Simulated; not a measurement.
# MgRh: response to strain

Aim: deform MgRh (zz strain of -2 %) and compute stress, forces and field gradients with LAPW, PAW and all-electron datasets made for the crystal.

Program: an electronic-structure code. Level of theory: DFT LDA, scalar-relativistic. These are calculated values, not measurements.

**1. The system as given**

It takes space group Pm-3m (No. 221, cubic). The conventional cell has a = 3.099 Å, b = 3.099 Å, c = 3.099 Å, α = 90.00°, β = 90.00°, γ = 90.00°. Mg (site symmetry m-3m) is surrounded by 8 Rh at 2.68 Å. Around Rh (site symmetry m-3m) lie 8 Mg at 2.68 Å.

Structure file:

```xyz
2
Lattice="3.0992 0.0000 0.0000 0.0000 3.0992 0.0000 0.0000 0.0000 3.0992" Properties=species:S:1:pos:R:3 pbc="T T T"
Mg    0.0000    0.0000    0.0000
Rh    1.5496    1.5496    1.5496
```

Atoms are numbered in the order of the input: Mg1, Rh2.

**2. The deformed structure**

Space group Pm-3m before, P4/mmm after.

**3. All-electron LAPW**

Contents of input.yaml:

```yaml
crystal:
  lattice:
    - [3.0992, 0.0, 0.0]
    - [0.0, 3.0992, 0.0]
    - [0.0, 0.0, 3.037216]
  atoms:
    - { symbol: Mg, position: [0.0, 0.0, 0.0] }
    - { symbol: Rh, position: [0.5, 0.5, 0.5] }
kpoints:
  mp_grid: { grid: [13, 13, 13] }
  band_path:
    path:
      - [0.0, 0.0, 0.0]
      - [0.0, 0.5, 0.0]
      - [0.5, 0.5, 0.0]
      - [0.0, 0.0, 0.0]
      - [0.0, 0.0, 0.5]
      - [0.0, 0.5, 0.5]
      - [0.5, 0.5, 0.5]
      - [0.0, 0.0, 0.5]
      - [0.0, 0.5, 0.0]
    npoints: 5
scf:
  occupations: { method: fermi_dirac, width: 0.05 }
hamiltonian:
  xc: lda
  pseudopotentials: { kind: all_electron, lapw: { basis_error: 0.00025 } }
output:
  forces: true
  stress: true
  eigenvalues: true
```

Launch:

```console
> dft run input.yaml --threads 1 --pin off --max-ram 3072MiB --backend cpu --events-out ev --progress --plain --runs-dir out
```

The program printed (excerpt; [...] marks lines left out):

```text
LAPW: plane waves up to 8.416 Å⁻¹, error target 2.5e-4 eV per atom; small_component_spin mean_spin; Mg in spheres of 1.218 Å, 10 of its electrons in bands, Dirac shells []; Rh in spheres of 1.448 Å, 27 of its electrons in bands, Dirac shells []
[...]
Pseudopotentials: kind: all_electron
Pseudopotential: Mg, LAPW, valence charge 10, Koelling and Harmon's equation, gaussian nucleus
Pseudopotential: Rh, LAPW, valence charge 27, Koelling and Harmon's equation, gaussian nucleus
Functional definition: SPW92
[...]
Crystal: 2 atoms, lattice volume = 29.173 Å³
Basis set: ecut = 269.85191523078555 eV, 289 PW (Γ), exchange–correlation at level 2
Bands: 23, of which v1, the nominal top of the filled ones, is band 19 counted from 1 (18 counted from 0)
Symmetry: 16 space group operations
Space group: P4/mmm (ITA 123), of the structure as read, at distance tolerance 3.1e-5 Å
k-points: 196 of 2197
[...]
SCF iter   1: F=—  HF=-135493.541126 eV  |F-HF|=—  |Δ(HF+E_count)|=         —  Δρ=1.90e-2  dr2=5.52e-2  ethr=1.48e-4  ⟨swp⟩=3.0  Hψ=30942  notcnv=0
[...]
the basis was enlarged: its passes take 1.5 MiB over the memory plan, 1 of 1 planned eigensolver slots
[...]
SCF iter   7: F=-135493.258037 eV  HF=-135493.258037 eV  |F-HF|=3.13e-8  |Δ(HF+E_count)|=   3.98e-7  Δρ=5.14e-6  dr2=7.96e-9  ethr=1.59e-9  ⟨swp⟩=2.7  Hψ=12849  notcnv=0
[...]
NSCF: frozen V_eff on 41 k-points
SCF converged after 7 iterations
Free energy (F): -135493.258037 eV
[...]
E sigma→0 (E₀):  -135493.252593 eV
Entropy (-TS):   -0.010886 eV (-5.443 meV/atom)
Fermi energy:    14.787176 eV
[...]
--- Forces (eV/Å), atoms counted from 1 ---
  atom   1  Mg    -0.00000000     0.00000000     0.00000000
  atom   2  Rh    -0.00000000    -0.00000000     0.00000000
[...]
--- Stress (GPa, compression-positive) ---
       -4.478916       0.000000       0.000000
        0.000000      -4.478916       0.000000
        0.000000       0.000000      -2.636251
  P = ⅓ Tr σ = -3.8647 GPa (-38.647 kbar)
--- Band table (eV; the first three rows and the last of 196) ---
  k-point 0: bands = ["-280.7526", "-280.7503", "-280.7007", "-280.7007", "-280.6997", "-62.3132", "-58.4432", "-30.2659", "-30.2659", "-30.2508", "-25.8568", "-25.8563", "-25.8563", "7.6931", "11.7883", "11.8010", "14.5510", "14.6465", "14.6465", "22.9393", "22.9393", "23.5723", "26.3994"]
[...]
```

Run time: 39 s. Hardware: 1 thread of Arm Neoverse V2, shared host; peak memory 0.68 GiB.

In short: pressure -3.86 GPa; no gap.

**4. PAW on the default files**

Contents of input.yaml:

```yaml
crystal:
  lattice:
    - [3.0992, 0.0, 0.0]
    - [0.0, 3.0992, 0.0]
    - [0.0, 0.0, 3.037216]
  atoms:
    - { symbol: Mg, position: [0.0, 0.0, 0.0] }
    - { symbol: Rh, position: [0.5, 0.5, 0.5] }
kpoints:
  mp_grid: { grid: [13, 13, 13] }
scf:
  occupations: { method: fermi_dirac, width: 0.05 }
hamiltonian:
  xc: lda
  pseudopotentials: { kind: paw }
output:
  forces: true
  stress: true
  eigenvalues: true
  efg: { contact_densities: true }
```

Launch:

```console
> dft run input.yaml --threads 1 --pin off --max-ram 3072MiB --backend cpu --events-out ev --progress --plain --runs-dir out
```

The program printed (excerpt; [...] marks lines left out):

```text
Rh: output.efg is read without spin–orbit coupling, which moves field gradients at and beside such atoms by some per cent and up to a factor of two; PAW files take it under magnetization.noncollinear and magnetization.spin_orbit
[...]
Pseudopotentials: kind: paw
Pseudopotential: Mg, paw, valence charge 10, recommended cutoff 420 eV (normal)
Pseudopotential: Rh, paw, valence charge 17, recommended cutoff 420 eV (normal)
[... 1 set-up line as earlier in the session ...]
[...]
Crystal: 2 atoms, lattice volume = 29.173 Å³
Basis set: ecut = 420 eV, 579 PW (Γ)
Bands: 18, of which v1, the nominal top of the filled ones, is band 14 counted from 1 (13 counted from 0)
[... 2 set-up lines as earlier in the session ...]
k-points: 196 of 2197
[...]
  atom   1  Mg    -0.00000000    -0.00000000     0.00000000
  atom   2  Rh     0.00000000     0.00000000     0.00000000
[...]
--- Stress (GPa, compression-positive) ---
       -4.531903       0.000000       0.000000
        0.000000      -4.531903       0.000000
        0.000000       0.000000      -2.686208
  P = ⅓ Tr σ = -3.9167 GPa (-39.167 kbar)
--- PAW observables at the nuclei: V_zz in 10²¹ V/m², potentials from the cell's mean, atoms counted from 1 ---
  atom   1  Mg V_zz =    +0.031808   η = 0.0000   by run symmetry: allowed
            electrostatic potential = -1109.698200 V   contact ρ = 7717.832964 e/Å³
  atom   2  Rh V_zz =    -0.584795   η = 0.0000   by run symmetry: allowed
            electrostatic potential = -7021.618590 V   contact ρ = 786597.067681 e/Å³
--- Band table (eV; the first three rows and the last of 196) ---
  k-point 0: bands = ["-63.1638", "-59.2849", "-31.1193", "-31.1193", "-31.1042", "-26.7053", "-26.7045", "-26.7045", "6.8558", "10.9548", "10.9675", "13.7150", "13.8104", "13.8104", "22.1045", "22.1045", "22.7374", "25.5509"]
[...]
```

Run time: 5.3 s. Hardware: 1 thread of Arm Neoverse V2, shared host; peak memory 0.38 GiB.

Result: pressure -3.92 GPa; no gap; Vzz Mg1 0.03 (η = 0.00), Rh2 -0.58 (η = 0.00) (10²¹ V/m²).

**5. All-electron PAW on datasets made for the crystal**

Edit input.yaml of step 4 so:

```diff
@@ -14,3 +14,3 @@
   xc: lda
-  pseudopotentials: { kind: paw }
+  pseudopotentials: { kind: all_electron, datasets: crystal }
 output:
```

Launch:

```console
> dft run input.yaml --threads 1 --pin off --max-ram 3072MiB --backend cpu --events-out ev --progress --plain --runs-dir out
```

The program printed (excerpt; [...] marks lines left out):

```text
[...]
Rh: output.efg is read without spin–orbit coupling, which moves field gradients at and beside such atoms by some per cent and up to a factor of two; PAW files take it under magnetization.noncollinear and magnetization.spin_orbit
[...]
[... 1 set-up line as earlier in the session ...]
Pseudopotential: Mg, paw, valence charge 10, recommended cutoff 260 eV (normal), Koelling and Harmon's equation, gaussian nucleus
Pseudopotential: Rh, paw, valence charge 17, recommended cutoff 260 eV (normal), Koelling and Harmon's equation, gaussian nucleus
[... 1 set-up line as earlier in the session ...]
[...]
Crystal: 2 atoms, lattice volume = 29.173 Å³
Basis set: ecut = 260 eV, 255 PW (Γ)
Bands: 18, of which v1, the nominal top of the filled ones, is band 14 counted from 1 (13 counted from 0)
[... 2 set-up lines as earlier in the session ...]
[...]
  atom   1  Mg    -0.00000000    -0.00000000     0.00000000
  atom   2  Rh     0.00000000     0.00000000     0.00000000
[...]
--- Stress (GPa, compression-positive) ---
       -4.477690       0.000000       0.000000
        0.000000      -4.477690       0.000000
        0.000000       0.000000      -2.634207
  P = ⅓ Tr σ = -3.8632 GPa (-38.632 kbar)
--- PAW observables at the nuclei: V_zz in 10²¹ V/m², potentials from the cell's mean, atoms counted from 1 ---
  atom   1  Mg V_zz =    +0.030449   η = 0.0000   by run symmetry: allowed
            electrostatic potential = -1107.730274 V   contact ρ = 7722.090639 e/Å³
  atom   2  Rh V_zz =    -0.596362   η = 0.0000   by run symmetry: allowed
            electrostatic potential = -7017.501253 V   contact ρ = 786609.196288 e/Å³
--- Band table (eV; the first three rows and the last of 196) ---
  k-point 0: bands = ["-62.3130", "-58.4432", "-30.2657", "-30.2657", "-30.2505", "-25.8568", "-25.8562", "-25.8562", "7.6931", "11.7884", "11.8011", "14.5511", "14.6466", "14.6466", "22.9393", "22.9393"]
[...]
```

It took 18 s on 1 thread of Arm Neoverse V2, shared host; peak memory 0.6 GiB.

Read from it: pressure -3.86 GPa; no gap; Vzz Mg1 0.03 (η = 0.00), Rh2 -0.60 (η = 0.00) (10²¹ V/m²).

**6. Side by side**

Stress (GPa, compression positive):

```csv
method,xx,yy,zz,yz,xz,xy
LAPW,-4.48,-4.48,-2.64,0.00,0.00,0.00
PAW,-4.53,-4.53,-2.69,0.00,0.00,0.00
crystal datasets,-4.48,-4.48,-2.63,0.00,0.00,0.00
```

| method | pressure (GPa) | Vzz Mg1 (10²¹ V/m²) | Vzz Rh2 (10²¹ V/m²) | SCF cycles, all passes |
| --- | --- | --- | --- | --- |
| LAPW | -3.86 | – | – | 7 |
| PAW | -3.92 | 0.03 | -0.58 | 6 |
| crystal datasets | -3.86 | 0.03 | -0.60 | 11 |

**7. Results**

| quantity | value |
| --- | --- |
| pressure | LAPW -3.86, PAW -3.92, crystal datasets -3.86 GPa |
| largest shear or deviatoric stress (LAPW) | 1.23 GPa |

What this shows: The largest part of the stress beyond the pressure is 1.23 GPa in size, in the zz component; the atoms are carried along and not relaxed. No run of the undeformed cell stands beside it, so the pressure holds what the given cell had before the change. PAW: stress within 0.05 GPa of LAPW. Crystal datasets: stress within 0.01 GPa of LAPW.
